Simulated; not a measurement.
# LaH3: how the settings move a single-point run

Aim: see which settings change the result for LaH3, by how much, and at what cost.

Computed with an electronic-structure code (reference: DFT, PBEsol, plane waves, PAW, unless a step's input says otherwise).

3 further runs of the same task are left out: 2 for a known fault of the program, 1 that didn't finish. Runs told in other sessions of the task aren't counted.

### 1 The system as given

It takes space group Fm-3m (No. 225, cubic). Conventional cell: a = 5.573 Å, b = 5.573 Å, c = 5.573 Å, α = 90.00°, β = 90.00°, γ = 90.00°. La (site symmetry m-3m) has 8 H at 2.41 Å in its first shell of neighbours. Around H (site symmetry -43m) lie 4 La at 2.41 Å and 4 H at 2.41 Å. Around H (site symmetry m-3m) lie 8 H at 2.41 Å.

Structure file:

```cif
data_structure
_symmetry_space_group_name_H-M 'Fm-3m'
_symmetry_Int_Tables_number 225
_cell_length_a 5.5728
_cell_length_b 5.5728
_cell_length_c 5.5728
_cell_angle_alpha 90.000
_cell_angle_beta 90.000
_cell_angle_gamma 90.000
_cell_volume 173.07
loop_
_atom_site_label
_atom_site_type_symbol
_atom_site_symmetry_multiplicity
_atom_site_Wyckoff_symbol
_atom_site_fract_x
_atom_site_fract_y
_atom_site_fract_z
_atom_site_occupancy
La1 La 4 a 0.00000 0.00000 0.00000 1
H1 H 8 c 0.75000 0.25000 0.25000 1
H2 H 4 b 0.00000 0.50000 0.00000 1
```

### 2 The reference run

input.yaml

```yaml
crystal:
  lattice:
    - [-1.9700893349, 1.9700893349, 2.7870153381]
    - [1.9700893349, -1.9700893349, 2.7870153381]
    - [1.9700893349, 1.9700893349, -2.7870153381]
  atoms:
    - { symbol: La, position: [0.0, 0.0, 0.0] }
    - { symbol: H, position: [0.75, 0.25, 0.5] }
    - { symbol: H, position: [0.25, 0.75, 0.5] }
    - { symbol: H, position: [0.5, 0.5, 0.0] }
kpoints:
  mp_grid: { grid: [6, 6, 6] }
hamiltonian:
  xc: pbesol
scf:
  occupations: { method: fermi_dirac, width: 0.02 }
  n_extra_bands: 5
output:
  forces: true
  stress: true
  eigenvalues: true
```

Run with:

```console
$ dft run input.yaml --threads 4 --pin off --max-ram 4608MiB --backend cpu --events-out ev --progress --plain --runs-dir out
```

Output, cut to the lines that bear on the results:

```text
Warning: RAYON_NUM_THREADS=4 ignored (pool sized by the plan → 4); use --threads N
scf.n_extra_bands = 5 over 7 filled bands (N_el = 14.0): the run solves 12 bands
[...]
Pseudopotentials: kind: paw
Pseudopotential: La, paw, valence charge 11, recommended cutoff 420 eV (normal), La.paw
Pseudopotential: H, paw, valence charge 1, recommended cutoff 420 eV (normal), H.paw
Functional definition: PBEsol
[...]
Crystal: 4 atoms, lattice volume = 43.268 Å³
Basis set: ecut = 420 eV, 869 PW (Γ), exchange–correlation on 54×54×54 points (8 copies of the dense FFT grid, shifted against one another)
Bands: 12, of which v1, the nominal top of the filled ones, is band 7 counted from 1 (6 counted from 0)
Symmetry: 16 space group operations
Space group: I4/mmm (ITA 139), of the structure as read, at distance tolerance 3.5e-5 Å
k-points: 30 of 216
[...]
SCF iter   1: F=—  HF=-6210.676519 eV  |F-HF|=—  |Δ(HF+E_count)|=         —  Δρ=9.60e-3  dr2=3.47e-2  ethr=1.77e-3  ⟨swp⟩=4.2  Hψ=1792  notcnv=0
[...]
SCF iter   6: F=-6210.666367 eV  HF=-6210.666367 eV  |F-HF|=7.99e-10  |Δ(HF+E_count)|=   4.17e-8  Δρ=2.65e-6  dr2=7.75e-10  ethr=7.14e-10  ⟨swp⟩=6.7  Hψ=1764  notcnv=0
[...]
SCF converged after 6 iterations
Free energy (F): -6210.666367 eV
[...]
E sigma→0 (E₀):  -6210.666087 eV
Entropy (-TS):   -0.000559 eV (-0.140 meV/atom)
Fermi energy:    10.593751 eV
[...]
--- Forces (eV/Å), atoms counted from 1 ---
  atom   1  La     0.00000000     0.00000000     0.00000000
  atom   2  H      0.00000000     0.00000000     0.00000000
  atom   3  H      0.00000000    -0.00000000     0.00000000
  atom   4  H      0.00000000     0.00000000     0.00000000
[...]
--- Stress (GPa, compression-positive) ---
       -3.056721       0.000000       0.000000
        0.000000      -3.056721       0.000000
        0.000000       0.000000      -3.048727
  P = ⅓ Tr σ = -3.0541 GPa (-30.541 kbar)
--- Band table (eV; the first three rows and the last of 30) ---
  k-point 0: bands = ["-22.8121", "-6.0346", "-6.0345", "-6.0345", "2.4643", "7.5818", "10.7902", "10.7924", "10.7924", "11.0469", "11.7157", "11.7163"]
[...]
```

Wall time 0.83 s (4 threads of Arm Neoverse N1, shared host); peak memory 0.31 GiB.

### 3 Changed: ecutwfc 200

Edit input.yaml of step 2 so:

```diff
@@ -21 +21,3 @@
   eigenvalues: true
+basis:
+  ecutwfc: 200
```

Run with:

```console
$ dft run input.yaml --threads 4 --pin off --max-ram 4608MiB --backend cpu --events-out ev --progress --plain --runs-dir out
```

Output, cut to the lines that bear on the results:

```text
Warning: basis.ecutwfc = 200 eV is below the records' recommended 420 eV, and the density's cutoff is lower with it unless basis.ecutrho_ratio is high enough to keep the records' density cutoff: compare with a run at a higher cutoff
Warning: RAYON_NUM_THREADS=4 ignored (pool sized by the plan → 4); use --threads N
scf.n_extra_bands = 5 over 7 filled bands (N_el = 14.0): the run solves 12 bands
[...]
[... 4 set-up lines as earlier in the session ...]
[...]
Crystal: 4 atoms, lattice volume = 43.268 Å³
Basis set: ecut = 200 eV, 283 PW (Γ), exchange–correlation on 40×40×40 points (8 copies of the dense FFT grid, shifted against one another)
Bands: 12, of which v1, the nominal top of the filled ones, is band 7 counted from 1 (6 counted from 0)
[... 1 set-up line as earlier in the session ...]
[...]
SCF iter   1: F=—  HF=-6209.208953 eV  |F-HF|=—  |Δ(HF+E_count)|=         —  Δρ=2.05e-2  dr2=6.30e-2  ethr=1.77e-3  ⟨swp⟩=4.1  Hψ=1789  notcnv=0
[...]
SCF iter   6: F=-6209.208197 eV  HF=-6209.208197 eV  |F-HF|=1.82e-10  |Δ(HF+E_count)|=   1.99e-8  Δρ=6.56e-6  dr2=9.77e-9  ethr=7.14e-10  ⟨swp⟩=6.4  Hψ=1471  notcnv=0
[...]
SCF converged after 6 iterations
Free energy (F): -6209.208197 eV
[...]
E sigma→0 (E₀):  -6209.207918 eV
Entropy (-TS):   -0.000558 eV (-0.140 meV/atom)
Fermi energy:    10.559028 eV
[...]
--- Forces (eV/Å), atoms counted from 1 ---
  atom   1  La     0.00000000     0.00000000     0.00000000
  atom   2  H      0.00000000    -0.00000000     0.00000000
  atom   3  H      0.00000000     0.00000000     0.00000000
  atom   4  H      0.00000000     0.00000000     0.00000000
[...]
--- Stress (GPa, compression-positive) ---
       -0.401805      -0.000000      -0.000000
       -0.000000      -0.401805       0.000000
       -0.000000      -0.000000      -0.381529
  P = ⅓ Tr σ = -0.3950 GPa (-3.950 kbar)
--- Band table (eV; the first three rows and the last of 30) ---
  k-point 0: bands = ["-22.9729", "-6.1561", "-6.1561", "-6.1561", "2.5051", "8.0878", "10.7486", "10.7507", "10.7507", "11.1963", "12.7469", "12.7469"]
[...]
```

Wall time 0.58 s (4 threads of Arm Neoverse N1, shared host); peak memory 0.27 GiB.

Changing the cutoff moves the energy by +364.5 meV/atom, and the pressure goes from -3.1 to -0.4 GPa. The lower cutoff gives the higher energy: the smaller basis describes the state less well. The log warns that the cutoff is under what these potentials recommend, so the shift is basis error.

### 4 Variant: xc_grid 1

Edit input.yaml of step 2 so:

```diff
@@ -21 +21,3 @@
   eigenvalues: true
+basis:
+  xc_grid: 1
```

Run with:

```console
$ dft run input.yaml --threads 4 --pin off --max-ram 4608MiB --backend cpu --events-out ev --progress --plain --runs-dir out
```

Output, cut to the lines that bear on the results:

```text
Warning: RAYON_NUM_THREADS=4 ignored (pool sized by the plan → 4); use --threads N
scf.n_extra_bands = 5 over 7 filled bands (N_el = 14.0): the run solves 12 bands
[...]
[... 4 set-up lines as earlier in the session ...]
[...]
Crystal: 4 atoms, lattice volume = 43.268 Å³
Basis set: ecut = 420 eV, 869 PW (Γ)
Bands: 12, of which v1, the nominal top of the filled ones, is band 7 counted from 1 (6 counted from 0)
[... 2 set-up lines as earlier in the session ...]
k-points: 30 of 216
[...]
SCF iter   1: F=—  HF=-6210.676517 eV  |F-HF|=—  |Δ(HF+E_count)|=         —  Δρ=9.60e-3  dr2=3.47e-2  ethr=1.77e-3  ⟨swp⟩=4.2  Hψ=1792  notcnv=0
[...]
SCF iter   6: F=-6210.666367 eV  HF=-6210.666367 eV  |F-HF|=8.09e-10  |Δ(HF+E_count)|=   4.21e-8  Δρ=2.66e-6  dr2=7.75e-10  ethr=7.14e-10  ⟨swp⟩=6.7  Hψ=1761  notcnv=0
[...]
SCF converged after 6 iterations
Free energy (F): -6210.666367 eV
[...]
E sigma→0 (E₀):  -6210.666088 eV
Entropy (-TS):   -0.000559 eV (-0.140 meV/atom)
Fermi energy:    10.593756 eV
[...]
--- Forces (eV/Å), atoms counted from 1 ---
  atom   1  La     0.00000000     0.00000000     0.00000000
  atom   2  H      0.00000000     0.00000000     0.00000000
  atom   3  H      0.00000000     0.00000000     0.00000000
  atom   4  H      0.00000000     0.00000000     0.00000000
[...]
--- Stress (GPa, compression-positive) ---
       -3.056730       0.000000       0.000000
        0.000000      -3.056730       0.000000
        0.000000       0.000000      -3.048975
  P = ⅓ Tr σ = -3.0541 GPa (-30.541 kbar)
--- Band table (eV; the first three rows and the last of 30) ---
  k-point 0: bands = ["-22.8121", "-6.0346", "-6.0346", "-6.0346", "2.4643", "7.5818", "10.7902", "10.7924", "10.7924", "11.0469", "11.7157", "11.7163"]
[...]
```

Run time: 0.82 s. Hardware: 4 threads of Arm Neoverse N1, shared host; peak memory 0.31 GiB.

Changing the numerical grids leaves the energy as it was (0.0 meV/atom).

### 5 Changing settings: accuracy high

Edit input.yaml of step 2 so:

```diff
@@ -21 +21,2 @@
   eigenvalues: true
+accuracy: high
```

Run with:

```console
$ dft run input.yaml --threads 4 --pin off --max-ram 4608MiB --backend cpu --events-out ev --progress --plain --runs-dir out
```

Output, cut to the lines that bear on the results:

```text
Warning: RAYON_NUM_THREADS=4 ignored (pool sized by the plan → 4); use --threads N
scf.n_extra_bands = 5 over 7 filled bands (N_el = 14.0): the run solves 12 bands
[...]
[... 4 set-up lines as earlier in the session ...]
[...]
Crystal: 4 atoms, lattice volume = 43.268 Å³
Basis set: ecut = 420 eV, 869 PW (Γ), exchange–correlation on 64×64×64 points (8 copies of the dense FFT grid, shifted against one another)
Bands: 12, of which v1, the nominal top of the filled ones, is band 7 counted from 1 (6 counted from 0)
[... 2 set-up lines as earlier in the session ...]
k-points: 30 of 216
[...]
SCF iter   7: F=-6210.666367 eV  HF=-6210.666367 eV  |F-HF|=8.19e-12  |Δ(HF+E_count)|=  8.91e-10  Δρ=2.11e-7  dr2=1.70e-11  ethr=1.00e-12  ⟨swp⟩=5.0  Hψ=1143  notcnv=0
[...]
SCF converged after 7 iterations
Free energy (F): -6210.666367 eV
[...]
E sigma→0 (E₀):  -6210.666087 eV
Entropy (-TS):   -0.000559 eV (-0.140 meV/atom)
Fermi energy:    10.593751 eV
[...]
--- Forces (eV/Å), atoms counted from 1 ---
  atom   1  La     0.00000000     0.00000000    -0.00000000
  atom   2  H      0.00000000    -0.00000000     0.00000000
  atom   3  H      0.00000000     0.00000000     0.00000000
  atom   4  H      0.00000000     0.00000000     0.00000000
[...]
--- Stress (GPa, compression-positive) ---
       -3.056709       0.000000      -0.000000
        0.000000      -3.056709      -0.000000
        0.000000       0.000000      -3.048711
  P = ⅓ Tr σ = -3.0540 GPa (-30.540 kbar)
--- Band table (eV; the first three rows and the last of 30) ---
  k-point 0: bands = ["-22.8121", "-6.0346", "-6.0346", "-6.0346", "2.4643", "7.5818", "10.7902", "10.7924", "10.7924", "11.0469", "11.7157", "11.7163"]
[...]
```

Wall time 0.9 s (4 threads of Arm Neoverse N1, shared host); peak memory 0.32 GiB.

The changed input (accuracy level) leaves the energy the same to the digits printed.

### 6 Changed: occupations.method cold, occupations.width 0.2

Edit input.yaml of step 2 so:

```diff
@@ -15,3 +15,3 @@
 scf:
-  occupations: { method: fermi_dirac, width: 0.02 }
+  occupations: { method: cold, width: 0.2 }
   n_extra_bands: 5
```

Run with:

```console
$ dft run input.yaml --threads 4 --pin off --max-ram 4608MiB --backend cpu --events-out ev --progress --plain --runs-dir out
```

Output, cut to the lines that bear on the results:

```text
Warning: RAYON_NUM_THREADS=4 ignored (pool sized by the plan → 4); use --threads N
scf.n_extra_bands = 5 over 7 filled bands (N_el = 14.0): the run solves 12 bands
[...]
[... 4 set-up lines as earlier in the session ...]
[...]
Crystal: 4 atoms, lattice volume = 43.268 Å³
Basis set: ecut = 420 eV, 869 PW (Γ), exchange–correlation on 54×54×54 points (8 copies of the dense FFT grid, shifted against one another)
Bands: 12, of which v1, the nominal top of the filled ones, is band 7 counted from 1 (6 counted from 0)
[... 2 set-up lines as earlier in the session ...]
k-points: 30 of 216
[...]
Stability not checked: this state was not tested for a lower state beside it, because cold or Methfessel-Paxton smearing, or corrected tetrahedra, fill the levels in a way that the test cannot read (fill_not_monotonic; see scf.lower_state_search)
Free energy (F): -6210.667419 eV
[...]
E sigma→0 (E₀):  -6210.666834 eV
Entropy (-TS):   -0.001753 eV (-0.438 meV/atom)
Fermi energy:    10.518230 eV
[...]
--- Forces (eV/Å), atoms counted from 1 ---
  atom   1  La     0.00000000     0.00000000    -0.00000000
  atom   2  H      0.00000000    -0.00000000     0.00000000
  atom   3  H      0.00000000     0.00000000     0.00000000
  atom   4  H      0.00000000     0.00000000     0.00000000
[...]
--- Stress (GPa, compression-positive) ---
       -3.052559       0.000000       0.000000
        0.000000      -3.052559      -0.000000
        0.000000      -0.000000      -3.053569
  P = ⅓ Tr σ = -3.0529 GPa (-30.529 kbar)
--- Band table (eV; the first three rows and the last of 30) ---
  k-point 0: bands = ["-22.8119", "-6.0346", "-6.0345", "-6.0345", "2.4643", "7.5818", "10.7903", "10.7924", "10.7924", "11.0469", "11.7158", "11.7165"]
[...]
```

Run time: 0.91 s. Hardware: 4 threads of Arm Neoverse N1, shared host; peak memory 0.31 GiB.

Changing the smearing hardly moves the energy: -0.2 meV/atom.

### 7 Variant: occupations.method methfessel_paxton, occupations.width 0.2

Edit input.yaml of step 2 so:

```diff
@@ -15,3 +15,3 @@
 scf:
-  occupations: { method: fermi_dirac, width: 0.02 }
+  occupations: { method: methfessel_paxton, width: 0.2 }
   n_extra_bands: 5
```

Run with:

```console
$ dft run input.yaml --threads 4 --pin off --max-ram 4608MiB --backend cpu --events-out ev --progress --plain --runs-dir out
```

Output, cut to the lines that bear on the results:

```text
Warning: RAYON_NUM_THREADS=4 ignored (pool sized by the plan → 4); use --threads N
scf.n_extra_bands = 5 over 7 filled bands (N_el = 14.0): the run solves 12 bands
[...]
[... 4 set-up lines as earlier in the session ...]
[...]
Crystal: 4 atoms, lattice volume = 43.268 Å³
Basis set: ecut = 420 eV, 869 PW (Γ), exchange–correlation on 54×54×54 points (8 copies of the dense FFT grid, shifted against one another)
Bands: 12, of which v1, the nominal top of the filled ones, is band 7 counted from 1 (6 counted from 0)
[... 2 set-up lines as earlier in the session ...]
k-points: 30 of 216
[...]
Stability not checked: this state was not tested for a lower state beside it, because cold or Methfessel-Paxton smearing, or corrected tetrahedra, fill the levels in a way that the test cannot read (fill_not_monotonic; see scf.lower_state_search)
Free energy (F): -6210.665895 eV
[...]
E sigma→0 (E₀):  -6210.666376 eV
Entropy (-TS):   0.001924 eV (0.481 meV/atom)
Fermi energy:    10.568344 eV
[...]
--- Forces (eV/Å), atoms counted from 1 ---
  atom   1  La     0.00000000     0.00000000     0.00000000
  atom   2  H      0.00000000     0.00000000     0.00000000
  atom   3  H      0.00000000     0.00000000     0.00000000
  atom   4  H      0.00000000     0.00000000     0.00000000
[...]
--- Stress (GPa, compression-positive) ---
       -3.069767       0.000000       0.000000
        0.000000      -3.069767      -0.000000
        0.000000       0.000000      -3.066743
  P = ⅓ Tr σ = -3.0688 GPa (-30.688 kbar)
--- Band table (eV; the first three rows and the last of 30) ---
  k-point 0: bands = ["-22.8136", "-6.0359", "-6.0358", "-6.0358", "2.4642", "7.5811", "10.7898", "10.7920", "10.7920", "11.0473", "11.7132", "11.7139"]
[...]
```

It took 0.93 s on 4 threads of Arm Neoverse N1, shared host; peak memory 0.31 GiB.

Changing the smearing leaves the energy as it was (-0.1 meV/atom).

### 8 Changing settings: mixing.ndim 1

Edit input.yaml of step 2 so:

```diff
@@ -17,2 +17,4 @@
   n_extra_bands: 5
+  mixing: { ndim: 1 }
+  max_iter: 94
 output:
```

Run with:

```console
$ dft run input.yaml --threads 4 --pin off --max-ram 4608MiB --backend cpu --events-out ev --progress --plain --runs-dir out
```

Output, cut to the lines that bear on the results:

```text
Warning: RAYON_NUM_THREADS=4 ignored (pool sized by the plan → 4); use --threads N
scf.n_extra_bands = 5 over 7 filled bands (N_el = 14.0): the run solves 12 bands
[...]
[... 4 set-up lines as earlier in the session ...]
[...]
Crystal: 4 atoms, lattice volume = 43.268 Å³
Basis set: ecut = 420 eV, 869 PW (Γ), exchange–correlation on 54×54×54 points (8 copies of the dense FFT grid, shifted against one another)
Bands: 12, of which v1, the nominal top of the filled ones, is band 7 counted from 1 (6 counted from 0)
[... 2 set-up lines as earlier in the session ...]
k-points: 30 of 216
[...]
SCF iter  15: F=-6210.666367 eV  HF=-6210.666367 eV  |F-HF|=6.28e-10  |Δ(HF+E_count)|=   1.14e-9  Δρ=1.86e-6  dr2=8.23e-10  ethr=1.63e-11  ⟨swp⟩=4.1  Hψ=1144  notcnv=0
[...]
SCF converged after 15 iterations
Free energy (F): -6210.666367 eV
[...]
E sigma→0 (E₀):  -6210.666087 eV
Entropy (-TS):   -0.000559 eV (-0.140 meV/atom)
Fermi energy:    10.593760 eV
[...]
--- Forces (eV/Å), atoms counted from 1 ---
  atom   1  La     0.00000000     0.00000000     0.00000000
  atom   2  H     -0.00000000     0.00000000     0.00000000
  atom   3  H      0.00000000     0.00000000     0.00000000
  atom   4  H      0.00000000     0.00000000    -0.00000000
[...]
--- Stress (GPa, compression-positive) ---
       -3.056725      -0.000000       0.000000
       -0.000000      -3.056725       0.000000
        0.000000      -0.000000      -3.048729
  P = ⅓ Tr σ = -3.0541 GPa (-30.541 kbar)
--- Band table (eV; the first three rows and the last of 30) ---
  k-point 0: bands = ["-22.8120", "-6.0346", "-6.0345", "-6.0345", "2.4643", "7.5818", "10.7902", "10.7924", "10.7924", "11.0469", "11.7157", "11.7163"]
[...]
```

Wall time 1.1 s (4 threads of Arm Neoverse N1, shared host); peak memory 0.31 GiB.

Same state: the changed mixing leaves the energy within 0.5 meV/atom. Cost: 15 SCF cycles against 6.

### 9 Comparison

| run | ending | energy change | pressure (GPa) | gap (eV) | force (eV/Å) | cycles | time |
| --- | --- | --- | --- | --- | --- | --- | --- |
| reference | converged | 0 | -3.1 | 0.00 | 0.00 | 6 | 0.83 s |
| 1: ecutwfc 200 | converged | +364.5 meV/atom | -0.4 | 0.00 | 0.00 | 6 | 0.58 s |
| 2: xc_grid 1 | converged | 0.0 meV/atom | -3.1 | 0.00 | 0.00 | 6 | 0.82 s |
| 3: accuracy high | converged | 0.0 meV/atom | -3.1 | 0.00 | 0.00 | 7 | 0.9 s |
| 4: occupations.method cold, occupations.width 0.2 | converged | -0.2 meV/atom (σ→0) | -3.1 | 0.00 | 0.00 | 6 | 0.91 s |
| 5: occupations.method methfessel_paxton, occupations.width 0.2 | converged | -0.1 meV/atom (σ→0) | -3.1 | 0.00 | 0.00 | 6 | 0.93 s |
| 6: mixing.ndim 1 | converged | 0.0 meV/atom | -3.1 | 0.00 | 0.00 | 15 | 1.1 s |

Residual by cycle in the longest SCF loop of each run; runs are numbered as in the table. The quantity is the density residual dr2, in eV.

| cycle | reference | run 1 | run 2 | run 3 | run 4 | run 5 | run 6 |
| --- | --- | --- | --- | --- | --- | --- | --- |
| 1 | 0.0347 | 0.063 | 0.0347 | 0.0347 | 0.0346 | 0.0344 | 0.0347 |
| 2 | 0.00191 | 0.00933 | 0.00191 | 0.00191 | 0.00192 | 0.00188 | 0.00459 |
| 4 | 3.8e-6 | 4.0e-6 | 3.8e-6 | 3.8e-6 | 3.8e-6 | 3.6e-6 | 2.0e-4 |
| 5 | 1.1e-7 | 1.6e-7 | 1.1e-7 | 1.1e-7 | 1.1e-7 | 1.1e-7 | 5.4e-5 |
| 6 | 7.8e-10 | 9.8e-9 | 7.8e-10 | 7.7e-10 | 7.8e-10 | 7.7e-10 | 1.5e-5 |
| 7 | - | - | - | 1.7e-11 | - | - | 4.5e-6 |
| 9 | - | - | - | - | - | - | 4.6e-7 |
| 10 | - | - | - | - | - | - | 1.5e-7 |
| 11 | - | - | - | - | - | - | 5.2e-8 |
| 12 | - | - | - | - | - | - | 1.8e-8 |
| 14 | - | - | - | - | - | - | 2.3e-9 |
| 15 | - | - | - | - | - | - | 8.2e-10 |

What this shows: Run 1 ran under the cutoff that the potentials recommend, as the log warns, so basis error is mixed into its values, and swamps them where the cutoff is far short.
